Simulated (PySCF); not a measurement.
# Ways to converge the SCF of PI (triplet)

Aim: find out which solver settings change the answer for PI (triplet).

Method: each script names its method and basis; program: PySCF 2.14.0.

1 further run of the same task is left out (for a known fault of the program).

## Step 1: Starting geometry

PI (triplet): 2 atoms, charge 0, spin multiplicity 3.

Bond lengths: P1–I2 2.375 Å.

## Step 2: The run that the others are compared with

input.py

```python
from pyscf import gto, dft
from pyscf.geomopt.geometric_solver import optimize

mol = gto.M(
    atom='P 0 0 0; I 0 0 2.375',
    basis='def2-svpd',
    ecp={'I': 'def2-svpd'},
    charge=0,
    spin=2,
    symmetry=True,
    verbose=4,
)
mf = dft.UKS(mol, xc='pbesol')
mf.kernel()
g = mf.nuc_grad_method()
g.grid_response = True
mol_eq = optimize(g.as_scanner(), maxsteps=30)
print('optimised geometry (angstrom)')
print(mol_eq.tostring('raw'))
print('orbital energies (hartree):', [e[max(0, n-3):n+3].round(4) for e, n in zip(mf.mo_energy, mol.nelec)])
```

The run is started by

```bash
$ OMP_NUM_THREADS=1 python input.py
```

The log of this run is left out.

Base result: at the starting geometry E(SCF) = -637.882517 Eh, 13 cycles, ⟨S²⟩ = 2.004, optimised bond 2.394 Å in 3 steps; the optimisation lowers the energy by 0.002 eV.

The triplet is typed in the script; nothing here shows that it is the ground state.

## Step 3: Level shift 0.5 hartree

Edit 1 changes level shift: none → 0.5 hartree.

Edit input.py of step 2 so:

```diff
@@ -13,2 +13,3 @@
 mf = dft.UKS(mol, xc='pbesol')
+mf.level_shift = 0.5
 mf.kernel()
```

The run is started by

```bash
$ OMP_NUM_THREADS=1 python input.py
```

Output:

```text
[lines on the frontier levels of each cycle are left out]
PySCF version 2.14.0

[INPUT] verbose = 4
[INPUT] num. atoms = 2
[INPUT] num. electrons = 40
[INPUT] charge = 0
[INPUT] spin (= nelec alpha-beta = 2S) = 2
[INPUT] symmetry True subgroup None
[INPUT] Mole.unit = angstrom
[INPUT] Symbol           X                Y                Z      unit          X                Y                Z       unit  Magmom
[INPUT]  1 P      0.000000000000   0.000000000000   0.000000000000 AA    0.000000000000   0.000000000000   0.000000000000 Bohr   0.0
[INPUT]  2 I      0.000000000000   0.000000000000   2.375000000000 AA    0.000000000000   0.000000000000   4.488099545842 Bohr   0.0

nuclear repulsion = 83.5542964610526
point group symmetry = Coov
symmetry origin: [0.         0.         3.49807759]
symmetry axis x: [1. 0. 0.]
symmetry axis y: [0. 1. 0.]
symmetry axis z: [0. 0. 1.]
num. orbitals of irrep A1 = 23
num. orbitals of irrep E1x = 13
num. orbitals of irrep E1y = 13
num. orbitals of irrep E2x = 5
num. orbitals of irrep E2y = 5
number of shells = 23
number of NR pGTOs = 112
number of NR cGTOs = 59
basis = def2-svpd
ecp = {'I': 'def2-svpd'}

******** <class 'pyscf.dft.uks_symm.SymAdaptedUKS'> ********
method = SymAdaptedUKS
initial guess = minao
damping factor = 0
level_shift factor = 0.5
DIIS = <class 'pyscf.scf.diis.CDIIS'>
diis_start_cycle = 1
diis_space = 8
diis_damp = 0
SCF conv_tol = 1e-09
SCF conv_tol_grad = None
SCF max_cycles = 50
direct_scf = True
direct_scf_tol = 1e-13
number electrons alpha = 21  beta = 19
XC library pyscf.dft.libxc version 7.0.0
    S. Lehtola, C. Steigemann, M. J.T. Oliveira, and M. A.L. Marques.,  SoftwareX 7, 1–5 (2018)
XC functionals = pbesol
    J. P. Perdew, A. Ruzsinszky, G. I. Csonka, O. A. Vydrov, G. E. Scuseria, L. A. Constantin, X. Zhou, and K. Burke.,  Phys. Rev. Lett. 100, 136406 (2008)
    J. P. Perdew, A. Ruzsinszky, G. I. Csonka, O. A. Vydrov, G. E. Scuseria, L. A. Constantin, X. Zhou, and K. Burke.,  Phys. Rev. Lett. 100, 136406 (2008)
radial grids:
    Treutler-Ahlrichs [JCP 102, 346 (1995); DOI:10.1063/1.469408] (M4) radial grids

becke partition: Becke, JCP 88, 2547 (1988); DOI:10.1063/1.454033
pruning grids: <function nwchem_prune>
grids dens level: 3
symmetrized grids: True
atomic radii adjust function: <function treutler_atomic_radii_adjust>
small_rho_cutoff = 0
Freeze 0 electrons in irreps []
    40 free electrons in irreps A1 E1x E1y E2x E2y
Set gradient conv threshold to 3.16228e-05
tot grids = 41144
init E= -606.880259653083

cycle= 1 E= -636.524066332767  delta_E= -29.6  |g|= 1.94  |ddm|= 5.83
cycle= 2 E= -637.309667442102  delta_E= -0.786  |g|= 1.17  |ddm|= 4.18
cycle= 3 E= -637.80363993954  delta_E= -0.494  |g|= 0.316  |ddm|= 0.929
cycle= 4 E= -637.871775938807  delta_E= -0.0681  |g|= 0.0637  |ddm|= 0.412
cycle= 5 E= -637.877899658116  delta_E= -0.00612  |g|= 0.0325  |ddm|= 0.0904
cycle= 6 E= -637.87989058713  delta_E= -0.00199  |g|= 0.0248  |ddm|= 0.0581
cycle= 7 E= -637.880965811001  delta_E= -0.00108  |g|= 0.0195  |ddm|= 0.036
cycle= 8 E= -637.881589869866  delta_E= -0.000624  |g|= 0.0156  |ddm|= 0.0259
cycle= 9 E= -637.881942644227  delta_E= -0.000353  |g|= 0.0131  |ddm|= 0.0201
cycle= 10 E= -637.88214827342  delta_E= -0.000206  |g|= 0.0114  |ddm|= 0.0151
[... 18 lines of further cycles left out ...]
cycle= 29 E= -637.882516548773  delta_E= -4.25e-08  |g|= 0.000213  |ddm|= 0.000145
cycle= 30 E= -637.882516575951  delta_E= -2.72e-08  |g|= 0.000171  |ddm|= 0.000115
cycle= 31 E= -637.882516593289  delta_E= -1.73e-08  |g|= 0.000137  |ddm|= 9.18e-05
cycle= 32 E= -637.882516604379  delta_E= -1.11e-08  |g|= 0.00011  |ddm|= 7.32e-05
cycle= 33 E= -637.882516611481  delta_E= -7.1e-09  |g|= 8.76e-05  |ddm|= 5.84e-05
cycle= 34 E= -637.882516616029  delta_E= -4.55e-09  |g|= 6.98e-05  |ddm|= 4.65e-05
cycle= 35 E= -637.882516618925  delta_E= -2.9e-09  |g|= 5.56e-05  |ddm|= 3.71e-05
cycle= 36 E= -637.882516620762  delta_E= -1.84e-09  |g|= 4.43e-05  |ddm|= 2.96e-05
cycle= 37 E= -637.882516621932  delta_E= -1.17e-09  |g|= 3.53e-05  |ddm|= 2.36e-05
cycle= 38 E= -637.882516622674  delta_E= -7.42e-10  |g|= 2.81e-05  |ddm|= 1.88e-05
Extra cycle  E= -637.882516617056  delta_E= 5.62e-09  |g|= 8.82e-05  |ddm|= 0.000182
converged SCF energy = -637.882516617056  <S^2> = 2.0044047  2S+1 = 3.002935
Create scanner for <class 'pyscf.grad.uks.Gradients'>
Create scanner for <class 'pyscf.dft.uks_symm.SymAdaptedUKS'>
input.py

Current date and time:

#|     Arguments passed to driver run_optimizer():      |#
logIni                    <dir>
maxiter                   30
----------------------------------------------------------
Custom engine selected.
Bonds will be generated from interatomic distances less than 1.20 times sum of covalent radii
6 internal coordinates being used (instead of 6 Cartesians)
Internal coordinate system (atoms numbered from 1):
Distance 1-2
Translation-X 1-2
Translation-Y 1-2
Translation-Z 1-2
Rotation-A 1-2
Rotation-B 1-2
Rotation-C 1-2
> ===== Optimization Info: ====
> Job type: Energy minimization
> Maximum number of optimization cycles: 30
> Initial / maximum trust radius (Angstrom): 0.100 / 0.300
> Convergence Criteria:
> Will converge when all 5 criteria are reached:
>  |Delta-E| < 1.00e-06
>  RMS-Grad  < 3.00e-04
>  Max-Grad  < 4.50e-04
>  RMS-Disp  < 1.20e-03
>  Max-Disp  < 1.80e-03
> === End Optimization Info ===

Geometry optimization cycle 1
Cartesian coordinates (Angstrom)
 Atom        New coordinates             dX        dY        dZ
   P   0.000000   0.000000   0.000000    0.000000  0.000000  0.000000
   I   0.000000   0.000000   2.375000    0.000000  0.000000  0.000000

WARN: Mole.unit (angstrom) is changed to Bohr

New geometry
   1 P      0.000000000000   0.000000000000   0.000000000000 AA    0.000000000000   0.000000000000   0.000000000000 Bohr
   2 I      0.000000000000   0.000000000000   2.375000000000 AA    0.000000000000   0.000000000000   4.488099545842 Bohr

******** <class 'pyscf.scf.hf.SymAdaptedUKS_Scanner'> ********
method = SymAdaptedUKS_Scanner
initial guess = minao
damping factor = 0
level_shift factor = 0.5
DIIS = <class 'pyscf.scf.diis.CDIIS'>
diis_start_cycle = 1
diis_space = 8
diis_damp = 0
SCF conv_tol = 1e-09
SCF conv_tol_grad = None
SCF max_cycles = 50
direct_scf = True
direct_scf_tol = 1e-13
number electrons alpha = 21  beta = 19
XC library pyscf.dft.libxc version 7.0.0
    S. Lehtola, C. Steigemann, M. J.T. Oliveira, and M. A.L. Marques.,  SoftwareX 7, 1–5 (2018)
XC functionals = pbesol
    J. P. Perdew, A. Ruzsinszky, G. I. Csonka, O. A. Vydrov, G. E. Scuseria, L. A. Constantin, X. Zhou, and K. Burke.,  Phys. Rev. Lett. 100, 136406 (2008)
    J. P. Perdew, A. Ruzsinszky, G. I. Csonka, O. A. Vydrov, G. E. Scuseria, L. A. Constantin, X. Zhou, and K. Burke.,  Phys. Rev. Lett. 100, 136406 (2008)
radial grids:
    Treutler-Ahlrichs [JCP 102, 346 (1995); DOI:10.1063/1.469408] (M4) radial grids

becke partition: Becke, JCP 88, 2547 (1988); DOI:10.1063/1.454033
pruning grids: <function nwchem_prune>
grids dens level: 3
symmetrized grids: True
atomic radii adjust function: <function treutler_atomic_radii_adjust>
small_rho_cutoff = 0
Freeze 0 electrons in irreps []
    40 free electrons in irreps A1 E1x E1y E2x E2y
Set gradient conv threshold to 3.16228e-05
tot grids = 41144
init E= -637.882516617056
cycle= 1 E= -637.882516623057  delta_E= -6e-09  |g|= 4.22e-05  |ddm|= 0.000184
cycle= 2 E= -637.882516623782  delta_E= -7.25e-10  |g|= 1.71e-05  |ddm|= 0.000101
Extra cycle  E= -637.882516623029  delta_E= 7.53e-10  |g|= 3.37e-05  |ddm|= 7e-05
converged SCF energy = -637.882516623029  <S^2> = 2.0044055  2S+1 = 3.0029356

******** <class 'pyscf.grad.rhf.Gradients_Scanner'> for <class 'pyscf.scf.hf.SymAdaptedUKS_Scanner'> ********
unit = Eh/Bohr
grid_response = True
--------------- SymAdaptedUKS_Scanner gradients ---------------
         x                y                z
0 P     0.0000000000     0.0000000000     0.0049572430
1 I     0.0000000000     0.0000000000    -0.0049572430
----------------------------------------------
cycle 1: E = -637.882516623  dE = -637.883  norm(grad) = 0.0070106
Step    0 : Gradient = 4.957e-03/4.957e-03 (rms/max) Energy = -637.8825166230
Hessian Eigenvalues: 5.00000e-02 5.00000e-02 5.00000e-02 ... 5.00000e-02 5.00000e-02 1.22335e-01

Geometry optimization cycle 2
Cartesian coordinates (Angstrom)
 Atom        New coordinates             dX        dY        dZ
   P   0.000000   0.000000  -0.010722    0.000000  0.000000 -0.010722
   I   0.000000   0.000000   2.385722    0.000000  0.000000  0.010722
New geometry
   1 P      0.000000000000   0.000000000000  -0.010721657861 AA    0.000000000000   0.000000000000  -0.020260996958 Bohr
   2 I      0.000000000000   0.000000000000   2.385721657860 AA    0.000000000000   0.000000000000   4.508360542799 Bohr

******** <class 'pyscf.scf.hf.SymAdaptedUKS_Scanner'> ********
method = SymAdaptedUKS_Scanner
initial guess = minao
damping factor = 0
level_shift factor = 0.5
DIIS = <class 'pyscf.scf.diis.CDIIS'>
diis_start_cycle = 1
diis_space = 8
diis_damp = 0
SCF conv_tol = 1e-09
SCF conv_tol_grad = None
SCF max_cycles = 50
direct_scf = True
direct_scf_tol = 1e-13
number electrons alpha = 21  beta = 19
XC library pyscf.dft.libxc version 7.0.0
    S. Lehtola, C. Steigemann, M. J.T. Oliveira, and M. A.L. Marques.,  SoftwareX 7, 1–5 (2018)
XC functionals = pbesol
    J. P. Perdew, A. Ruzsinszky, G. I. Csonka, O. A. Vydrov, G. E. Scuseria, L. A. Constantin, X. Zhou, and K. Burke.,  Phys. Rev. Lett. 100, 136406 (2008)
    J. P. Perdew, A. Ruzsinszky, G. I. Csonka, O. A. Vydrov, G. E. Scuseria, L. A. Constantin, X. Zhou, and K. Burke.,  Phys. Rev. Lett. 100, 136406 (2008)
radial grids:
    Treutler-Ahlrichs [JCP 102, 346 (1995); DOI:10.1063/1.469408] (M4) radial grids

becke partition: Becke, JCP 88, 2547 (1988); DOI:10.1063/1.454033
pruning grids: <function nwchem_prune>
grids dens level: 3
symmetrized grids: True
atomic radii adjust function: <function treutler_atomic_radii_adjust>
small_rho_cutoff = 0
Freeze 0 electrons in irreps []
    40 free electrons in irreps A1 E1x E1y E2x E2y
Set gradient conv threshold to 3.16228e-05
tot grids = 41144
init E= -637.876953348773
cycle= 1 E= -637.882578694128  delta_E= -0.00563  |g|= 0.00512  |ddm|= 0.0148
cycle= 2 E= -637.882601049249  delta_E= -2.24e-05  |g|= 0.00162  |ddm|= 0.00873
cycle= 3 E= -637.882603585821  delta_E= -2.54e-06  |g|= 0.000712  |ddm|= 0.00284
cycle= 4 E= -637.882604451725  delta_E= -8.66e-07  |g|= 0.000415  |ddm|= 0.00134
cycle= 5 E= -637.882604828669  delta_E= -3.77e-07  |g|= 0.000278  |ddm|= 0.000804
cycle= 6 E= -637.882605010346  delta_E= -1.82e-07  |g|= 0.000205  |ddm|= 0.000556
cycle= 7 E= -637.882605110909  delta_E= -1.01e-07  |g|= 0.000145  |ddm|= 0.00038
cycle= 8 E= -637.882605162702  delta_E= -5.18e-08  |g|= 0.000118  |ddm|= 0.000284
cycle= 9 E= -637.882605191664  delta_E= -2.9e-08  |g|= 9.7e-05  |ddm|= 0.000199
cycle= 10 E= -637.882605208367  delta_E= -1.67e-08  |g|= 8.1e-05  |ddm|= 0.000145
cycle= 11 E= -637.882605218022  delta_E= -9.65e-09  |g|= 6.86e-05  |ddm|= 0.000106
cycle= 12 E= -637.882605224342  delta_E= -6.32e-09  |g|= 5.43e-05  |ddm|= 7.95e-05
cycle= 13 E= -637.882605227646  delta_E= -3.3e-09  |g|= 4.78e-05  |ddm|= 5.9e-05
cycle= 14 E= -637.88260522986  delta_E= -2.21e-09  |g|= 4.02e-05  |ddm|= 4.44e-05
cycle= 15 E= -637.882605231263  delta_E= -1.4e-09  |g|= 3.38e-05  |ddm|= 3.38e-05
cycle= 16 E= -637.882605232198  delta_E= -9.35e-10  |g|= 2.77e-05  |ddm|= 2.61e-05
Extra cycle  E= -637.882605227249  delta_E= 4.95e-09  |g|= 8.66e-05  |ddm|= 0.00019
converged SCF energy = -637.882605227249  <S^2> = 2.0045234  2S+1 = 3.0030141

******** <class 'pyscf.grad.rhf.Gradients_Scanner'> for <class 'pyscf.scf.hf.SymAdaptedUKS_Scanner'> ********
unit = Eh/Bohr
grid_response = True
--------------- SymAdaptedUKS_Scanner gradients ---------------
         x                y                z
0 P     0.0000000000     0.0000000000    -0.0004981628
1 I     0.0000000000     0.0000000000     0.0004981628
----------------------------------------------
cycle 2: E = -637.882605227  dE = -8.86042e-05  norm(grad) = 0.000704509
Step    1 : Displace = 1.072e-02/1.072e-02 (rms/max) Trust = 1.000e-01 (=) Grad = 4.982e-04/4.982e-04 (rms/max) E (change) = -637.8826052272 (-8.860e-05) Quality = 0.882
Hessian Eigenvalues: 5.00000e-02 5.00000e-02 5.00000e-02 ... 5.00000e-02 5.00000e-02 1.34628e-01

Geometry optimization cycle 3
Cartesian coordinates (Angstrom)
 Atom        New coordinates             dX        dY        dZ
   P   0.000000   0.000000  -0.009743    0.000000  0.000000  0.000979
   I   0.000000   0.000000   2.384743    0.000000  0.000000 -0.000979
New geometry
   1 P      0.000000000000   0.000000000000  -0.009742604873 AA    0.000000000000   0.000000000000  -0.018410854949 Bohr
   2 I      0.000000000000   0.000000000000   2.384742604872 AA    0.000000000000   0.000000000000   4.506510400790 Bohr

******** <class 'pyscf.scf.hf.SymAdaptedUKS_Scanner'> ********
method = SymAdaptedUKS_Scanner
initial guess = minao
damping factor = 0
level_shift factor = 0.5
DIIS = <class 'pyscf.scf.diis.CDIIS'>
diis_start_cycle = 1
diis_space = 8
diis_damp = 0
SCF conv_tol = 1e-09
SCF conv_tol_grad = None
SCF max_cycles = 50
direct_scf = True
direct_scf_tol = 1e-13
number electrons alpha = 21  beta = 19
XC library pyscf.dft.libxc version 7.0.0
    S. Lehtola, C. Steigemann, M. J.T. Oliveira, and M. A.L. Marques.,  SoftwareX 7, 1–5 (2018)
XC functionals = pbesol
    J. P. Perdew, A. Ruzsinszky, G. I. Csonka, O. A. Vydrov, G. E. Scuseria, L. A. Constantin, X. Zhou, and K. Burke.,  Phys. Rev. Lett. 100, 136406 (2008)
    J. P. Perdew, A. Ruzsinszky, G. I. Csonka, O. A. Vydrov, G. E. Scuseria, L. A. Constantin, X. Zhou, and K. Burke.,  Phys. Rev. Lett. 100, 136406 (2008)
radial grids:
    Treutler-Ahlrichs [JCP 102, 346 (1995); DOI:10.1063/1.469408] (M4) radial grids

becke partition: Becke, JCP 88, 2547 (1988); DOI:10.1063/1.454033
pruning grids: <function nwchem_prune>
grids dens level: 3
symmetrized grids: True
atomic radii adjust function: <function treutler_atomic_radii_adjust>
small_rho_cutoff = 0
Freeze 0 electrons in irreps []
    40 free electrons in irreps A1 E1x E1y E2x E2y
Set gradient conv threshold to 3.16228e-05
tot grids = 41144
init E= -637.883123484069
cycle= 1 E= -637.882605993611  delta_E= 0.000517  |g|= 0.00047  |ddm|= 0.00136
cycle= 2 E= -637.882606180305  delta_E= -1.87e-07  |g|= 0.000154  |ddm|= 0.00084
cycle= 3 E= -637.882606202163  delta_E= -2.19e-08  |g|= 6.7e-05  |ddm|= 0.000262
cycle= 4 E= -637.88260620978  delta_E= -7.62e-09  |g|= 3.87e-05  |ddm|= 0.000125
cycle= 5 E= -637.882606213122  delta_E= -3.34e-09  |g|= 2.61e-05  |ddm|= 7.47e-05
cycle= 6 E= -637.88260621475  delta_E= -1.63e-09  |g|= 1.96e-05  |ddm|= 5.22e-05
cycle= 7 E= -637.882606215664  delta_E= -9.14e-10  |g|= 1.39e-05  |ddm|= 3.58e-05
Extra cycle  E= -637.882606216031  delta_E= -3.67e-10  |g|= 2.93e-05  |ddm|= 0.000106
converged SCF energy = -637.882606216031  <S^2> = 2.0045135  2S+1 = 3.0030075

******** <class 'pyscf.grad.rhf.Gradients_Scanner'> for <class 'pyscf.scf.hf.SymAdaptedUKS_Scanner'> ********
unit = Eh/Bohr
grid_response = True
--------------- SymAdaptedUKS_Scanner gradients ---------------
         x                y                z
0 P     0.0000000000     0.0000000000    -0.0000278066
1 I     0.0000000000     0.0000000000     0.0000278066
----------------------------------------------
cycle 3: E = -637.882606216  dE = -9.88781e-07  norm(grad) = 3.93244e-05
Step    2 : Displace = 9.791e-04/9.791e-04 (rms/max) Trust = 1.414e-01 (+) Grad = 2.781e-05/2.781e-05 (rms/max) E (change) = -637.8826062160 (-9.888e-07) Quality = 1.073
Hessian Eigenvalues: 5.00000e-02 5.00000e-02 5.00000e-02 ... 5.00000e-02 5.00000e-02 1.34628e-01
Converged! =D

    #| If this code has benefited your research, please support us by citing: |#
    #| Wang, L.-P.; Song, C.C. (2016) "Geometry optimization made simple with |#
    #| translation and rotation coordinates", J. Chem, Phys. 144, 214108.     |#
    #|                                     |#
optimised geometry (angstrom)
P           0.00000000        0.00000000       -0.00974260
I           0.00000000        0.00000000        2.38474260
orbital energies (hartree): [array([-0.2904, -0.2016, -0.2016, -0.0938,  0.0032,  0.0307]), array([-0.3014, -0.2726, -0.2726, -0.1453, -0.1453, -0.075 ])]
```

Wall time 25 s (1 thread of Intel Xeon Platinum 8488C, shared host).

Result: at the starting geometry E(SCF) = -637.882517 Eh (no change), 38 cycles, ⟨S²⟩ = 2.004, optimised bond 2.394 Å in 3 steps; the optimisation lowers the energy by 0.002 eV.

The steps of the relaxation:

| step | energy from step 1 (hartree) |
| --- | --- |
| 1 | 0.000000 |
| 2 | -0.000089 |
| 3 | -0.000090 |

The bond:

| bond | before (Å) | after (Å) | change (Å) |
| --- | --- | --- | --- |
| P1–I2 | 2.375 | 2.394 | +0.019 |

[end of part 1 of 2]
